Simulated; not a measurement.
# TaTi3 (Pm-3m): cell relaxations under several functionals, by script

Aim: cell relaxations under several functionals, for TaTi3 (Pm-3m), run from a script.

Program: an electronic-structure code, driven from Python. The levels of theory stand in the script. These are calculated values, not measurements.

## (1) The structure

It takes space group Pm-3m (No. 221, cubic). Conventional cell: a = 4.133 Å, b = 4.133 Å, c = 4.133 Å, α = 90.00°, β = 90.00°, γ = 90.00°. Ti (site symmetry 4/mmm) is surrounded by 8 Ti at 2.92 Å and 4 Ta at 2.92 Å. Ta (site symmetry m-3m) is surrounded by 12 Ti at 2.92 Å.

POSCAR, read by the script:

```text
TaTi3
1.0
   4.13305400    0.00000000    0.00000000
   0.00000000    4.13305400    0.00000000
   0.00000000    0.00000000    4.13305400
Ti Ta
3 1
Direct
   0.00000000    0.50000000    0.50000000
   0.50000000    0.00000000    0.50000000
   0.50000000    0.50000000    0.00000000
   0.00000000    0.00000000    0.00000000
```

## (2) Script

Contents of tati3_lattice.py:

```python
"""How the lattice of TaTi3 depends on the functional."""

import warnings

import dft as az
from ase.io import read
import numpy as np

def edges_and_angles(cell):
    cell = np.asarray(cell)
    a, b, c = np.linalg.norm(cell, axis=1)
    cosines = cell[1] @ cell[2] / (b * c), cell[0] @ cell[2] / (a * c), cell[0] @ cell[1] / (a * b)
    return (a, b, c, *np.degrees(np.arccos(cosines)))


def main() -> None:
    warnings.simplefilter("ignore", az.DeckWarning)

    atoms = read("POSCAR", format="vasp")
    system = az.Crystal.from_ase(atoms)

    model = (
        system.calculation()
        .occupations("fermi_dirac", width=150 * az.meV)  # the run then minimises F = E - TS
        .kpoints(6)  # sampling of the Brillouin zone
        .basis(470)
        .relax(cell=True, force_tolerance=0.005)  # relax until the tolerances are met
    )

    levels = [("lda", "none"), ("pbesol", "d3bj"), ("pbesol", "none")]
    print("level            a       b       c    alpha   beta  gamma  V/atom  steps")
    for name, dispersion in levels:
        seen = []
        run = model.functional(name, dispersion=dispersion).session().plan()
        outcome = run.execute(on_event=lambda e: seen.append(e) if e["event"] == "relax_step" else None)
        cell = outcome.lattice.cell_ang
        label = name if dispersion == "none" else f"{name}+{dispersion}"
        print("{:13s} {:7.4f} {:7.4f} {:7.4f} {:6.2f} {:6.2f} {:6.2f}".format(label, *edges_and_angles(cell)), f"{abs(np.linalg.det(cell)) / len(outcome.lattice.sites):7.3f} {len(seen):5d}")


if __name__ == "__main__":
    main()
```

## (3) What the engine is handed

The engine receives this input (first run):

```yaml
crystal:
  lattice:
    - [4.133054, 0.0, 0.0]
    - [0.0, 4.133054, 0.0]
    - [0.0, 0.0, 4.133054]
  atoms:
    - { symbol: Ti, position: [0.0, 0.5, 0.5] }
    - { symbol: Ti, position: [0.5, 0.0, 0.5] }
    - { symbol: Ti, position: [0.5, 0.5, 0.0] }
    - { symbol: Ta, position: [0.0, 0.0, 0.0] }
basis:
  ecutwfc: 470.0
kpoints:
  mp_grid:
    grid: [6, 6, 6]
hamiltonian:
  xc: lda
  dispersion: none
scf:
  occupations:
    method: fermi_dirac
    width: 0.15
relax:
  f_tol: 0.005
  cell: {}
```

## (4) The run

Launch:

```console
$ python tati3_lattice.py
```

The program printed:

```text
level            a       b       c    alpha   beta  gamma  V/atom  steps
lda            4.0360  4.0360  4.0360  90.00  90.00  90.00  16.435     6
pbesol+d3bj    4.0209  4.0209  4.0209  90.00  90.00  90.00  16.252     6
pbesol         4.0836  4.0836  4.0836  90.00  90.00  90.00  17.025     5
```

Wall time 39 s (1 thread of Arm Neoverse V2, shared host); peak memory 0.52 GiB.

## (5) What changed from run to run

The engine's inputs for the other runs:

Run 2, against run 1:

```diff
@@ -17,2 +17,2 @@
-  xc: lda
-  dispersion: none
+  xc: pbesol
+  dispersion: d3bj
```

Run 3, against run 1:

```diff
@@ -17 +17 @@
-  xc: lda
+  xc: pbesol
```

A comment line of the script is reworded here; the code is as run.

## (6) Run by run

The 3 runs, in the order started:

```
run  functional  dispersion  energy (eV/atom)  final volume (Å³/atom)  pressure (GPa)  SCF cycles in all  CPU time (s)
  1         lda        none        -4258.3411                   16.44            0.00                 40            13
  2      pbesol        d3bj        -4307.6753                   16.25            0.00                 37            13
  3      pbesol        none        -4307.0092                   17.02            0.02                 35            12
```

Energies are free energies F = E - TS of the smeared occupations. Totals under unlike functionals or potentials can't be compared directly.

## (7) How the relaxation of run 1 went

Relaxation path:

```
step  energy from step 1 (eV/cell)  largest force component (eV/Å)  pressure (GPa)  volume (Å³)
   1                        0.0000                          0.0000           -8.94        70.60
   2                        0.0439                          0.0000           12.81        60.77
   3                       -0.1419                          0.0000           -0.97        66.20
   4                       -0.1433                          0.0000            0.09        65.70
   5                       -0.1433                          0.0000            0.00        65.74
   6                       -0.1431                          0.0000            0.00        65.74
```

Step 1 is the start. Step 6 repeats the geometry before it on a plane-wave basis chosen anew for that cell, so its energy need not be comparable with the rows above. Step 2 was tried and not accepted.

|  | before | after | change |
| --- | --- | --- | --- |
| a (Å) | 4.133 | 4.036 | -2.3 % |
| b (Å) | 4.133 | 4.036 | -2.3 % |
| c (Å) | 4.133 | 4.036 | -2.3 % |
| volume (Å³/atom) | 17.65 | 16.44 | -6.9 % |
| shortest distance (Å) | 2.923 | 2.854 | -2.3 % |
| space group (0.01 Å) | Pm-3m | Pm-3m | same |

The run keeps the 48 symmetry operations of the start, so it could not have lowered the symmetry.

## (8) The relaxation of run 3, step by step

The steps of the relaxation:

```csv
step,E - E(step 1) (eV/cell),largest force component (eV/Å),pressure (GPa),volume (Å³)
1,0.0000,0.0000,-4.53,70.60
2,0.0932,0.0000,10.02,63.73
3,-0.0363,0.0000,-0.39,68.31
4,-0.0366,0.0000,0.02,68.10
5,-0.0363,0.0000,0.02,68.10
```

Step 1 is the start. Step 5 repeats the geometry before it on a plane-wave basis chosen anew for that cell, so its energy need not be comparable with the rows above. Step 2 was tried and not accepted.

|  | before | after | change |
| --- | --- | --- | --- |
| a (Å) | 4.133 | 4.084 | -1.2 % |
| b (Å) | 4.133 | 4.084 | -1.2 % |
| c (Å) | 4.133 | 4.084 | -1.2 % |
| volume (Å³/atom) | 17.65 | 17.02 | -3.5 % |
| shortest distance (Å) | 2.923 | 2.888 | -1.2 % |
| space group (0.01 Å) | Pm-3m | Pm-3m | same |

The run keeps the 48 symmetry operations of the start, so it could not have lowered the symmetry.

## (9) Results

```
      quantity                                          value
 runs compared                                              3
relaxed volume  16.25 (pbesol d3bj) to 17.02 Å³/atom (pbesol)
```

In words: From smallest to largest: PBEsol+D3BJ (16.25 Å³ an atom, -7.9 % against the start), LDA (16.44 Å³ an atom, -6.9 % against the start) and PBEsol (17.02 Å³ an atom, -3.5 % against the start). The spread is 4.8 % in volume. In run 1, over 3 moves the cell shrank by 6.9 % in volume, and the space group stayed Pm-3m. In run 3, over 2 moves the cell shrank by 3.5 % in volume, and the space group stayed Pm-3m. Notes:
- Forces vanish by symmetry, so the ions can't move, and the end may be a saddle.
- For a metal this k-point mesh is coarse: on a finer one energies can move by several to tens of meV an atom and pressures by half a GPa or more, differences at one mesh by less.
- Spin-orbit coupling, which matters for elements this heavy, is left out.
- The structure comes from a database of computed cells and needn't be a stable or known phase.
